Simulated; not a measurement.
# CH8AlBSi: a spread of methods and bases, part 2 of 2

Gaussian basis; the settings change from run to run. The steps go on from the part before.

### Step 7. PBE-QIDH/pcseg-2

This run has charge +1, multiplicity 2, high accuracy.

in.yaml

```yaml
crystal:
  periodic: [false, false, false]
  atoms:
    - {symbol: Al, position_ang: [-1.472634, 1.062446, 0.764564]}
    - {symbol: C, position_ang: [-1.183456, -0.685828, -0.154756]}
    - {symbol: B, position_ang: [0.238774, -0.950487, 0.254599]}
    - {symbol: Si, position_ang: [1.827426, -0.090748, -0.645211]}
    - {symbol: H, position_ang: [-0.725535, 2.348585, 0.226275]}
    - {symbol: H, position_ang: [-2.536243, 1.134385, 1.933970]}
    - {symbol: H, position_ang: [-1.356192, -0.328096, -1.179519]}
    - {symbol: H, position_ang: [-1.982812, -1.333032, 0.211647]}
    - {symbol: H, position_ang: [0.449621, -1.616991, 1.233803]}
    - {symbol: H, position_ang: [2.518437, 0.845137, 0.292360]}
    - {symbol: H, position_ang: [2.827614, -1.126632, -1.035734]}
    - {symbol: H, position_ang: [1.472099, 0.686162, -1.868197]}
basis:
  gaussian: {orbitals: pcseg-2}
total_charge: 1
magnetization: {spin_polarized: true, initial_magnetization: 1}
hamiltonian: {xc: {name: PBE-QIDH}}
accuracy: high
output: {forces: true}
```

The run is started by

```sh
$ dft run in.yaml --threads 2 --pin off --events-out ev --progress --plain --max-ram 4352MiB
```

The program printed, shortened:

```text
Functional definition: PBE-QIDH
  name "PBE-QIDH"
  cite "Brémond, Sancho-García, Pérez-Jiménez & Adamo, J. Chem. Phys. 141, 031101 (2014) doi:10.1063/1.4890314"
  cite "Perdew, Burke & Ernzerhof, Phys. Rev. Lett. 77, 3865 (1996) doi:10.1103/PhysRevLett.77.3865"
[...]
4428 factors; integrals over basis functions are off by at most 2.6e-8 eV
[...]
mean field -16289.51649356 eV, -598.6286897076 hartree, gradient 2.6e-8 eV, S^2 0.758025; 4 other end points of the search recorded, 0 dependent functions left out
12 core orbitals not correlated: weight in the atoms' cores, before any rotation towards them, 1.000 or more for the frozen orbitals, at most 0.000 for the correlated occupied ones
reference -16289.51649548 eV, -598.6286897780 hartree; 11, 10 occupied and 217, 218 virtual orbitals, 4428 factors
second order -14.22334314 eV of doubles, -0.00000000 eV of singles
[...]
Atom 2 at     0.238774    -0.950487     0.254599 Å, force    -4.521943    -1.466750     1.319902 eV/Å
Atom 3 at     1.827426    -0.090748    -0.645211 Å, force     3.379326     1.452794    -1.848664 eV/Å
Atom 4 at    -0.725535     2.348585     0.226275 Å, force     0.125352    -0.432340    -0.065585 eV/Å
Atom 5 at    -2.536243     1.134385     1.933970 Å, force     0.222868    -0.266761    -0.298233 eV/Å
Atom 6 at    -1.356192    -0.328096    -1.179519 Å, force    -0.222962     0.136818     0.232436 eV/Å
Atom 7 at    -1.982812    -1.333032     0.211647 Å, force     0.416158    -0.360302     0.035122 eV/Å
Atom 8 at     0.449621    -1.616991     1.233803 Å, force     1.261377     0.352506    -0.113403 eV/Å
Atom 9 at     2.518437     0.845137     0.292360 Å, force    -0.705492    -0.343563     0.346875 eV/Å
Atom 10 at     2.827614    -1.126632    -1.035734 Å, force    -0.665371    -0.258278     0.322635 eV/Å
Atom 11 at     1.472099     0.686162    -1.868197 Å, force    -0.627805    -0.359431     0.395982 eV/Å
Dipole moment:     0.126840    -0.319327    -0.110419 e Å
```

Wall time 2.8 min (2 threads of Arm Neoverse V2, shared host); peak memory 2 GiB.

Largest force 4.934 eV/Å, ⟨S²⟩ 0.758.

### Step 8. RPBE/aug-cc-pVTZ

in.yaml: that of step 7 with these lines changed.

```diff
@@ -16,7 +16,4 @@
 basis:
-  gaussian: {orbitals: pcseg-2}
-total_charge: 1
-magnetization: {spin_polarized: true, initial_magnetization: 1}
-hamiltonian: {xc: {name: PBE-QIDH}}
-accuracy: high
+  gaussian: {orbitals: aug-cc-pVTZ}
+hamiltonian: {xc: {name: RPBE}}
 output: {forces: true}
```

Launched as before.

The program printed, shortened:

```text
Functional definition: RPBE
  name "RPBE"
  cite "Hammer, Hansen & Nørskov, Phys. Rev. B 59, 7413 (1999) doi:10.1103/PhysRevB.59.7413"
  cite "Perdew, Burke & Ernzerhof, Phys. Rev. Lett. 77, 3865 (1996) doi:10.1103/PhysRevLett.77.3865"
[...]
1630 factors; their error is unknown
[...]
mean field -16317.40556337 eV, -599.6535941191 hartree, gradient 2.5e-5 eV, S^2 0.000000; 0 other end points of the search recorded, 0 dependent functions left out
[...]
reference -16317.40564892 eV, -599.6535972631 hartree; 23, 23 occupied and 353, 353 virtual orbitals, 1630 factors
Total energy: -16317.40564892 eV, -599.6535972631 hartree
Atom 0 at    -1.472634     1.062446     0.764564 Å, force    -0.030908     0.168922     0.080625 eV/Å
Atom 1 at    -1.183456    -0.685828    -0.154756 Å, force    -0.132070    -0.183389    -0.122450 eV/Å
Atom 2 at     0.238774    -0.950487     0.254599 Å, force     0.179899    -0.078148     0.077791 eV/Å
Atom 3 at     1.827426    -0.090748    -0.645211 Å, force    -0.022341    -0.035539     0.005275 eV/Å
Atom 4 at    -0.725535     2.348585     0.226275 Å, force     0.074728     0.172462    -0.058628 eV/Å
Atom 5 at    -2.536243     1.134385     1.933970 Å, force    -0.140575     0.005174     0.157050 eV/Å
Atom 6 at    -1.356192    -0.328096    -1.179519 Å, force    -0.061997     0.069643    -0.214933 eV/Å
Atom 7 at    -1.982812    -1.333032     0.211647 Å, force    -0.194099    -0.146054     0.069259 eV/Å
Atom 8 at     0.449621    -1.616991     1.233803 Å, force     0.032561    -0.097572     0.138853 eV/Å
Atom 9 at     2.518437     0.845137     0.292360 Å, force     0.140020     0.155379     0.144271 eV/Å
Atom 10 at     2.827614    -1.126632    -1.035734 Å, force     0.184653    -0.164148    -0.067012 eV/Å
Atom 11 at     1.472099     0.686162    -1.868197 Å, force    -0.029871     0.133271    -0.210100 eV/Å
Dipole moment:    -0.408415     0.007736     0.001413 e Å
```

Wall time 9.5 s (2 threads of Arm Neoverse V2, shared host); peak memory 0.66 GiB.

Largest force 0.257 eV/Å, dipole 1.96 D.

### Step 9. PBE-QIDH/def2-TZVPP

This run has finite nuclei, high accuracy.

in.yaml: that of step 8 with these lines changed.

```diff
@@ -16,4 +16,5 @@
 basis:
-  gaussian: {orbitals: aug-cc-pVTZ}
-hamiltonian: {xc: {name: RPBE}}
+  gaussian: {orbitals: def2-TZVPP, nuclear_model: gaussian}
+hamiltonian: {xc: {name: PBE-QIDH}}
+accuracy: high
 output: {forces: true}
```

Launched as before.

The program printed, shortened:

```text
Functional definition: PBE-QIDH
  name "PBE-QIDH"
  cite "Brémond, Sancho-García, Pérez-Jiménez & Adamo, J. Chem. Phys. 141, 031101 (2014) doi:10.1063/1.4890314"
  cite "Perdew, Burke & Ernzerhof, Phys. Rev. Lett. 77, 3865 (1996) doi:10.1103/PhysRevLett.77.3865"
[...]
4536 factors; integrals over basis functions are off by at most 2.7e-8 eV
[...]
mean field -16299.36393121 eV, -598.9905763664 hartree, gradient 7.2e-8 eV, S^2 0.000000; 0 other end points of the search recorded, 0 dependent functions left out
12 core orbitals not correlated: weight in the atoms' cores, before any rotation towards them, 1.000 or more for the frozen orbitals, at most 0.000 for the correlated occupied ones
reference -16299.36393274 eV, -598.9905764225 hartree; 11, 11 occupied and 235, 235 virtual orbitals, 4536 factors
second order -15.21857750 eV of doubles, -0.00000000 eV of singles
[...]
Atom 2 at     0.238774    -0.950487     0.254599 Å, force    -0.004589    -0.072081     0.077430 eV/Å
Atom 3 at     1.827426    -0.090748    -0.645211 Å, force     0.168254     0.066863    -0.072387 eV/Å
Atom 4 at    -0.725535     2.348585     0.226275 Å, force    -0.057518    -0.101273     0.044244 eV/Å
Atom 5 at    -2.536243     1.134385     1.933970 Å, force     0.088083     0.001335    -0.096034 eV/Å
Atom 6 at    -1.356192    -0.328096    -1.179519 Å, force     0.037522    -0.061727     0.171198 eV/Å
Atom 7 at    -1.982812    -1.333032     0.211647 Å, force     0.143749     0.109496    -0.058972 eV/Å
Atom 8 at     0.449621    -1.616991     1.233803 Å, force    -0.033175     0.073085    -0.098762 eV/Å
Atom 9 at     2.518437     0.845137     0.292360 Å, force    -0.079268    -0.095841    -0.097496 eV/Å
Atom 10 at     2.827614    -1.126632    -1.035734 Å, force    -0.113305     0.107582     0.037417 eV/Å
Atom 11 at     1.472099     0.686162    -1.868197 Å, force     0.027631    -0.084971     0.130127 eV/Å
Dipole moment:    -0.397370     0.002980     0.002407 e Å
```

Run time: 89 s. Hardware: 2 threads of Arm Neoverse V2, shared host; peak memory 1.9 GiB.

Largest force 0.195 eV/Å, dipole 1.91 D.

### Step 10. wB97M-V/def2-TZVPP

This run has atoms shaken by 0.08 Å, a point charge of 2.00 e beside it, high accuracy.

in.yaml

```yaml
crystal:
  periodic: [false, false, false]
  atoms:
    - {symbol: Al, position_ang: [-1.417708, 0.959801, 0.769636]}
    - {symbol: C, position_ang: [-1.085047, -0.723460, -0.199666]}
    - {symbol: B, position_ang: [0.217237, -1.113439, 0.217400]}
    - {symbol: Si, position_ang: [1.710641, -0.025987, -0.640767]}
    - {symbol: H, position_ang: [-0.855277, 2.437805, 0.298659]}
    - {symbol: H, position_ang: [-2.477697, 1.163100, 1.874056]}
    - {symbol: H, position_ang: [-1.411666, -0.372014, -1.151195]}
    - {symbol: H, position_ang: [-1.945966, -1.459784, 0.246430]}
    - {symbol: H, position_ang: [0.358340, -1.563004, 1.314008]}
    - {symbol: H, position_ang: [2.638476, 1.039673, 0.210098]}
    - {symbol: H, position_ang: [2.869454, -1.143334, -0.957607]}
    - {symbol: H, position_ang: [1.394794, 0.714341, -1.942501]}
basis:
  gaussian: {orbitals: def2-TZVPP, point_charges: [{charge: 2.00, position_ang: [5.932, 0.566, 0.958]}]}
hamiltonian: {xc: {name: wB97M-V}}
accuracy: high
output: {forces: true}
```

Same command.

The program printed, shortened:

```text
Functional definition: wB97M-V
  name "wB97M-V"
  cite "Mardirossian & Head-Gordon, J. Chem. Phys. 144, 214110 (2016) doi:10.1063/1.4952647"
  cite "Becke, J. Chem. Phys. 107, 8554 (1997) doi:10.1063/1.475007"
  cite "Vydrov & Van Voorhis, J. Chem. Phys. 133, 244103 (2010) doi:10.1063/1.3521275"
  # Of w^i u^j: cxij and so on, Table III.
[...]
  gx(w, u) = 1 - cx + cx01*u + cx10*w
  gss(w, u) = css00 + css04*u^4 + css10*w + css20*w^2 + css43*w^4*u^3
  gos(w, u) = cos00 + cos10*w + (cos20 + cos21*u)*w^2 + (cos60 + cos61*u)*w^6
[...]
      + integral(e_c_pw_mod_opposite_spin*gos(b97_w_opposite, b97_u_opposite)) + vv10(b, c)
4553 factors; integrals over basis functions are off by at most 3.8e-8 eV
629 factors; integrals over basis functions are off by at most 2.3e-9 eV
[...]
Atom 2 at     0.217237    -1.113439     0.217400 Å, force     2.029410     1.469569     1.382621 eV/Å
Atom 3 at     1.710641    -0.025987    -0.640767 Å, force     2.236044    -0.611621    -0.659083 eV/Å
Atom 4 at    -0.855277     2.437805     0.298659 Å, force     0.211750    -1.078539    -0.036119 eV/Å
Atom 5 at    -2.477697     1.163100     1.874056 Å, force    -0.143766    -0.444930     0.268196 eV/Å
Atom 6 at    -1.411666    -0.372014    -1.151195 Å, force     0.083297     0.378714    -1.061146 eV/Å
Atom 7 at    -1.945966    -1.459784     0.246430 Å, force     1.759850     1.906220    -0.965310 eV/Å
Atom 8 at     0.358340    -1.563004     1.314008 Å, force     0.319571    -0.499502    -0.280291 eV/Å
Atom 9 at     2.638476     1.039673     0.210098 Å, force    -0.615494    -0.966127    -0.427332 eV/Å
Atom 10 at     2.869454    -1.143334    -0.957607 Å, force    -0.863267     1.309599     0.199391 eV/Å
Atom 11 at     1.394794     0.714341    -1.942501 Å, force     0.264279    -0.401945     0.875560 eV/Å
Dipole moment:    -1.522290    -0.255848    -0.107467 e Å
```

Run time: 2 min. Hardware: 2 threads of Arm Neoverse V2, shared host; peak memory 2.5 GiB.

Largest force 5.159 eV/Å, dipole 7.43 D.

### Step 11. The runs in one table

```csv
level,charge,multiplicity,geometry,functions,energy (eV),time
revPBE/def2-mTZVP,0,1,"relaxed, point charge",106,-16314.654,4.9 s
CCSD(T)/6-31G,0,3,shaken,60,-16273.726,58 s
HSE06/x2c-TZVPPall,0,1,"shaken, point charge",258,-16334.686,8 s
B2PLYP/ANO-RCC-VTZP,0,1,relaxed,240,-16339.332,63 s
wB97X-V/def2-SVP,0,1,relaxed,104,-16308.653,12 s
PBE-QIDH/pcseg-2,1,2,relaxed,240,-16294.258,2.8 min
RPBE/aug-cc-pVTZ,0,1,relaxed,376,-16317.406,9.5 s
PBE-QIDH/def2-TZVPP,0,1,relaxed,258,-16304.437,89 s
wB97M-V/def2-TZVPP,0,1,"shaken, point charge",258,-16315.764,2 min
```

### Step 12. Results

What follows sums up all 2 parts.

| quantity | value |
| --- | --- |
| runs | 9 |
| quickest | revPBE/def2-mTZVP, 4.9 s |
| slowest | PBE-QIDH/pcseg-2, 2.8 min |
| spread of total energies, same state and geometry | 34.9 eV |
| dipole, same state and geometry | 1.91 to 1.96 D |

PBE-QIDH/pcseg-2 took 34 times as long as revPBE/def2-mTZVP. The jobs differ in tasks and options as well as level. The totals spread over 35 eV; they can't be compared across methods or bases. Some of these runs are scalar-relativistic and others not, which shifts the totals of all-electron atoms past neon by eV; core potentials, where a basis has them, take the core out of the total altogether. At the PBE0-D4/def2-TZVP geometry and in the same state, runs without warnings or point charges leave forces up to 0.26 eV/Å (RPBE/aug-cc-pVTZ). At that geometry and state the dipole changes by 3 % between the lowest and highest value.
